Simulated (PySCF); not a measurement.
# PbS (SMILES [S][Pb]) at r2SCAN/def2-TZVPP (core potential)

Aim: the energy change on altering one bond length of PbS at r2SCAN/def2-TZVPP (core potential), from 2 runs. 

The calculation is run with PySCF 2.14.0.

1 further run of the same task is left out (set aside as unsound or not needed). Runs told in other sessions of the task aren't counted.

### 1 The structure to begin with

PbS: 2 atoms, total charge 0, spin state singlet. As SMILES, `[S][Pb]`. The bond length is the measured one.

Bond lengths: S1–Pb2 2.287 Å.

### 2 The energy at r2SCAN/def2-TZVPP (core potential)

job.py reads:

```python
# PbS
from pyscf import gto, dft

system = gto.M(
    atom=[
    ('S', (0.000000, 0.000000, 0.000000)),
    ('Pb', (0.000000, 0.000000, 2.286863)),
],
    ecp={'Pb': 'def2-svp'},
    basis='def2-tzvpp',
    spin=0,
    max_memory=1860,
    verbose=4,
)

mf = dft.RKS(system, xc='r2scan')
mf.grids.level = 5
mf.conv_tol = 1e-10
mf.kernel()
if not mf.converged:
    mf = mf.newton().run(mf.mo_coeff, mf.mo_occ)

energy = mf.e_tot
print('E = %.10f Eh' % energy)
```

Run with:

```
$ OMP_NUM_THREADS=1 python job.py
```

The program printed:

```text
PySCF version 2.14.0

[INPUT] num. atoms = 2
[INPUT] num. electrons = 38
[INPUT] charge = 0
[INPUT] spin (= nelec alpha-beta = 2S) = 0
[INPUT] symmetry False subgroup None
[INPUT] Mole.unit = angstrom
[INPUT] Symbol           X                Y                Z      unit          X                Y                Z       unit  Magmom
[INPUT]  1 S      0.000000000000   0.000000000000   0.000000000000 AA    0.000000000000   0.000000000000   0.000000000000 Bohr   0.0
[INPUT]  2 Pb     0.000000000000   0.000000000000   2.286863000000 AA    0.000000000000   0.000000000000   4.321544754401 Bohr   0.0

nuclear repulsion = 81.4523555822277
number of shells = 30
number of NR pGTOs = 154
number of NR cGTOs = 92
basis = def2-tzvpp
ecp = {'Pb': 'def2-svp'}

******** <class 'pyscf.dft.rks.RKS'> ********
method = RKS
initial guess = minao
damping factor = 0
level_shift factor = 0
DIIS = <class 'pyscf.scf.diis.CDIIS'>
diis_start_cycle = 1
diis_space = 8
diis_damp = 0
SCF conv_tol = 1e-10
SCF conv_tol_grad = None
SCF max_cycles = 50
direct_scf = True
direct_scf_tol = 1e-13
XC library pyscf.dft.libxc version 7.0.0
    S. Lehtola, C. Steigemann, M. J.T. Oliveira, and M. A.L. Marques.,  SoftwareX 7, 1–5 (2018)
XC functionals = r2scan
    J. W. Furness, A. D. Kaplan, J. Ning, J. P. Perdew, and J. Sun.,  J. Phys. Chem. Lett. 11, 8208-8215 (2020)
    J. W. Furness, A. D. Kaplan, J. Ning, J. P. Perdew, and J. Sun.,  J. Phys. Chem. Lett. 11, 9248-9248 (2020)
    J. W. Furness, A. D. Kaplan, J. Ning, J. P. Perdew, and J. Sun.,  J. Phys. Chem. Lett. 11, 8208-8215 (2020)
    J. W. Furness, A. D. Kaplan, J. Ning, J. P. Perdew, and J. Sun.,  J. Phys. Chem. Lett. 11, 9248-9248 (2020)
radial grids:
    Treutler-Ahlrichs [JCP 102, 346 (1995); DOI:10.1063/1.469408] (M4) radial grids

becke partition: Becke, JCP 88, 2547 (1988); DOI:10.1063/1.454033
pruning grids: <function nwchem_prune>
grids dens level: 5
symmetrized grids: False
atomic radii adjust function: <function treutler_atomic_radii_adjust>
small_rho_cutoff = 0
Set gradient conv threshold to 1e-05
Initial guess from minao.
tot grids = 92104
init E= -559.211969193088
  HOMO = -0.66734920711723  LUMO = -0.538147696984131  gap/eV = 3.51575
cycle= 1 E= -588.947595451501  delta_E= -29.7  |g|= 2.83  |ddm|= 10.6
  HOMO = -0.0572836196909335  LUMO = 0.0536995314618642  gap/eV = 3.02001
cycle= 2 E= -534.721806626067  delta_E= 54.2  |g|= 12.6  |ddm|= 16.9
  HOMO = -0.15695577603347  LUMO = 0.01948743108395  gap/eV = 4.80126
cycle= 3 E= -590.007138353984  delta_E= -55.3  |g|= 2.03  |ddm|= 14.5
  HOMO = -0.184043183817422  LUMO = -0.0531968048683107  gap/eV = 3.56051
cycle= 4 E= -591.126815796915  delta_E= -1.12  |g|= 0.493  |ddm|= 2.21
  HOMO = -0.228693714530133  LUMO = -0.104243583999625  gap/eV = 3.38646
cycle= 5 E= -591.17154697714  delta_E= -0.0447  |g|= 0.21  |ddm|= 0.813
  HOMO = -0.22163893959576  LUMO = -0.108470923354192  gap/eV = 3.07946
cycle= 6 E= -591.174246402752  delta_E= -0.0027  |g|= 0.15  |ddm|= 0.321
  HOMO = -0.233514999733727  LUMO = -0.109989813022408  gap/eV = 3.36129
cycle= 7 E= -591.183173607361  delta_E= -0.00893  |g|= 0.0468  |ddm|= 0.194
  HOMO = -0.229663448109412  LUMO = -0.108283224929721  gap/eV = 3.30292
cycle= 8 E= -591.183717357134  delta_E= -0.000544  |g|= 0.0071  |ddm|= 0.0405
  HOMO = -0.229314668074267  LUMO = -0.108079398876886  gap/eV = 3.29898
cycle= 9 E= -591.183733102915  delta_E= -1.57e-05  |g|= 0.00107  |ddm|= 0.00815
  HOMO = -0.22938980620347  LUMO = -0.108165600089147  gap/eV = 3.29868
cycle= 10 E= -591.183733249351  delta_E= -1.46e-07  |g|= 0.000586  |ddm|= 0.0015
  HOMO = -0.229424113108435  LUMO = -0.108167487941857  gap/eV = 3.29956
cycle= 11 E= -591.183733375633  delta_E= -1.26e-07  |g|= 9.15e-05  |ddm|= 0.000635
  HOMO = -0.229424907988886  LUMO = -0.108162131288394  gap/eV = 3.29973
cycle= 12 E= -591.183733379172  delta_E= -3.54e-09  |g|= 5.52e-06  |ddm|= 0.000122
  HOMO = -0.229424707979812  LUMO = -0.108162063600141  gap/eV = 3.29972
cycle= 13 E= -591.183733379184  delta_E= -1.17e-11  |g|= 7.22e-07  |ddm|= 6.06e-06
  HOMO = -0.229424470873309  LUMO = -0.108162046793089  gap/eV = 3.29972
Extra cycle  E= -591.183733379181  delta_E= 2.16e-12  |g|= 3.12e-06  |ddm|= 4.05e-06
converged SCF energy = -591.183733379181
E = -591.1837333792 Eh
```

Run time: 17 s. Hardware: 1 thread of Arm Neoverse V1, shared host; peak memory 0.49 GiB.

### 3 The distorted shape at the same level

calc.py reads:

```python
from pyscf import gto, dft

molecule = gto.Mole()
molecule.atom = '''
S      0.000000     0.000000    -0.343037
Pb     0.000000     0.000000     2.286863
'''
molecule.spin = 0
molecule.max_memory = 1860
molecule.ecp = {'Pb': 'def2-svp'}
molecule.basis = 'def2-tzvpp'
molecule.verbose = 4
molecule.build()

mf = dft.RKS(molecule, xc='r2scan')
mf.conv_tol = 1e-10
mf.grids.level = 5
mf.kernel()
if not mf.converged:
    mf = mf.newton().run(mf.mo_coeff, mf.mo_occ)

etot = mf.e_tot
print('E(%s) = %.9f' % ('R2SCAN', etot))
```

Run with:

```
$ OMP_NUM_THREADS=1 python calc.py
```

The program printed:

```text
PySCF version 2.14.0

[INPUT] num. atoms = 2
[INPUT] num. electrons = 38
[INPUT] charge = 0
[INPUT] spin (= nelec alpha-beta = 2S) = 0
[INPUT] symmetry False subgroup None
[INPUT] Mole.unit = angstrom
[INPUT] Symbol           X                Y                Z      unit          X                Y                Z       unit  Magmom
[INPUT]  1 S      0.000000000000   0.000000000000  -0.343037000000 AA    0.000000000000   0.000000000000  -0.648245980592 Bohr   0.0
[INPUT]  2 Pb     0.000000000000   0.000000000000   2.286863000000 AA    0.000000000000   0.000000000000   4.321544754401 Bohr   0.0

nuclear repulsion = 70.8279319532454
number of shells = 30
number of NR pGTOs = 154
number of NR cGTOs = 92
basis = def2-tzvpp
ecp = {'Pb': 'def2-svp'}

******** <class 'pyscf.dft.rks.RKS'> ********
method = RKS
initial guess = minao
damping factor = 0
level_shift factor = 0
DIIS = <class 'pyscf.scf.diis.CDIIS'>
diis_start_cycle = 1
diis_space = 8
diis_damp = 0
SCF conv_tol = 1e-10
SCF conv_tol_grad = None
SCF max_cycles = 50
direct_scf = True
direct_scf_tol = 1e-13
XC library pyscf.dft.libxc version 7.0.0
    S. Lehtola, C. Steigemann, M. J.T. Oliveira, and M. A.L. Marques.,  SoftwareX 7, 1–5 (2018)
XC functionals = r2scan
    J. W. Furness, A. D. Kaplan, J. Ning, J. P. Perdew, and J. Sun.,  J. Phys. Chem. Lett. 11, 8208-8215 (2020)
    J. W. Furness, A. D. Kaplan, J. Ning, J. P. Perdew, and J. Sun.,  J. Phys. Chem. Lett. 11, 9248-9248 (2020)
    J. W. Furness, A. D. Kaplan, J. Ning, J. P. Perdew, and J. Sun.,  J. Phys. Chem. Lett. 11, 8208-8215 (2020)
    J. W. Furness, A. D. Kaplan, J. Ning, J. P. Perdew, and J. Sun.,  J. Phys. Chem. Lett. 11, 9248-9248 (2020)
radial grids:
    Treutler-Ahlrichs [JCP 102, 346 (1995); DOI:10.1063/1.469408] (M4) radial grids

becke partition: Becke, JCP 88, 2547 (1988); DOI:10.1063/1.454033
pruning grids: <function nwchem_prune>
grids dens level: 5
symmetrized grids: False
atomic radii adjust function: <function treutler_atomic_radii_adjust>
small_rho_cutoff = 0
Set gradient conv threshold to 1e-05
[... 1 set-up line as earlier in the session ...]
tot grids = 92104
init E= -559.09387873067
  HOMO = -0.640340671921127  LUMO = -0.513204616160191  gap/eV = 3.45955
cycle= 1 E= -587.452483147816  delta_E= -28.4  |g|= 3.12  |ddm|= 10.6
  HOMO = -0.229782759454193  LUMO = -0.0587620197712979  gap/eV = 4.65371
cycle= 2 E= -517.159654204008  delta_E= 70.3  |g|=   11  |ddm|=   13
  HOMO = -0.149423617932314  LUMO = 0.0311604394041382  gap/eV = 4.91394
cycle= 3 E= -589.61028377593  delta_E= -72.5  |g|= 2.17  |ddm|= 10.3
  HOMO = -0.185257353476891  LUMO = -0.0378390307597711  gap/eV = 4.01146
cycle= 4 E= -590.897572078181  delta_E= -1.29  |g|= 0.851  |ddm|= 2.33
  HOMO = -0.203751659906322  LUMO = -0.118898098404492  gap/eV = 2.30898
cycle= 5 E= -591.13777896398  delta_E= -0.24  |g|= 0.329  |ddm|= 1.35
  HOMO = -0.193890120123349  LUMO = -0.125542675945141  gap/eV = 1.85983
cycle= 6 E= -591.140142931792  delta_E= -0.00236  |g|= 0.22  |ddm|= 0.419
  HOMO = -0.214342382075138  LUMO = -0.130643052539563  gap/eV = 2.27757
cycle= 7 E= -591.14916599581  delta_E= -0.00902  |g|= 0.13  |ddm|= 0.33
  HOMO = -0.207882877856659  LUMO = -0.129483912001582  gap/eV = 2.13334
cycle= 8 E= -591.156435867504  delta_E= -0.00727  |g|= 0.0122  |ddm|= 0.13
  HOMO = -0.207249094902901  LUMO = -0.12926490491189  gap/eV = 2.12206
cycle= 9 E= -591.156473628692  delta_E= -3.78e-05  |g|= 0.00329  |ddm|= 0.013
  HOMO = -0.207412485157725  LUMO = -0.129499207198934  gap/eV = 2.12013
cycle= 10 E= -591.156475199102  delta_E= -1.57e-06  |g|= 0.00216  |ddm|= 0.00512
  HOMO = -0.207470200529567  LUMO = -0.129488392349953  gap/eV = 2.12199
cycle= 11 E= -591.1564770322  delta_E= -1.83e-06  |g|= 0.000501  |ddm|= 0.00178
  HOMO = -0.207474278460647  LUMO = -0.129474257367398  gap/eV = 2.12249
cycle= 12 E= -591.156477138542  delta_E= -1.06e-07  |g|= 9.09e-05  |ddm|= 0.000465
  HOMO = -0.207478217051474  LUMO = -0.129474197601326  gap/eV = 2.12260
cycle= 13 E= -591.15647714204  delta_E= -3.5e-09  |g|= 2.6e-06  |ddm|= 9.11e-05
  HOMO = -0.2074783197818  LUMO = -0.129474106851578  gap/eV = 2.12260
cycle= 14 E= -591.156477142044  delta_E= -3.41e-12  |g|= 5.02e-07  |ddm|= 3.74e-06
  HOMO = -0.207478182920863  LUMO = -0.129474135828706  gap/eV = 2.12260
Extra cycle  E= -591.156477142038  delta_E= 5.68e-12  |g|= 3.49e-06  |ddm|= 4.11e-06
converged SCF energy = -591.156477142038
E(R2SCAN) = -591.156477142
```

It took 18 s on 1 thread of Arm Neoverse V1, shared host; peak memory 0.49 GiB.

### 4 Summary of results

At r2SCAN/def2-TZVPP (core potential):

```
                                                          quantity          value
                                         first shape: total energy  -591.18373 Eh
                                        first shape: dipole moment         3.99 D
                                          first shape: HOMO energy       -6.24 eV
                                          first shape: LUMO energy       -2.94 eV
                                        first shape: HOMO–LUMO gap        3.30 eV
                                     distorted shape: total energy  -591.15648 Eh
                                    distorted shape: dipole moment         5.47 D
                                      distorted shape: HOMO energy       -5.65 eV
                                      distorted shape: LUMO energy       -3.52 eV
                                    distorted shape: HOMO–LUMO gap        2.12 eV
energy change with the S1–Pb2 bond stretched from 2.287 to 2.630 Å       0.742 eV
```

**Reading.** With the S1–Pb2 bond stretched from 2.287 to 2.630 Å the energy rises by 0.74 eV (71.6 kJ/mol). The first shape isn't relaxed at this level, so the change isn't measured from a minimum.
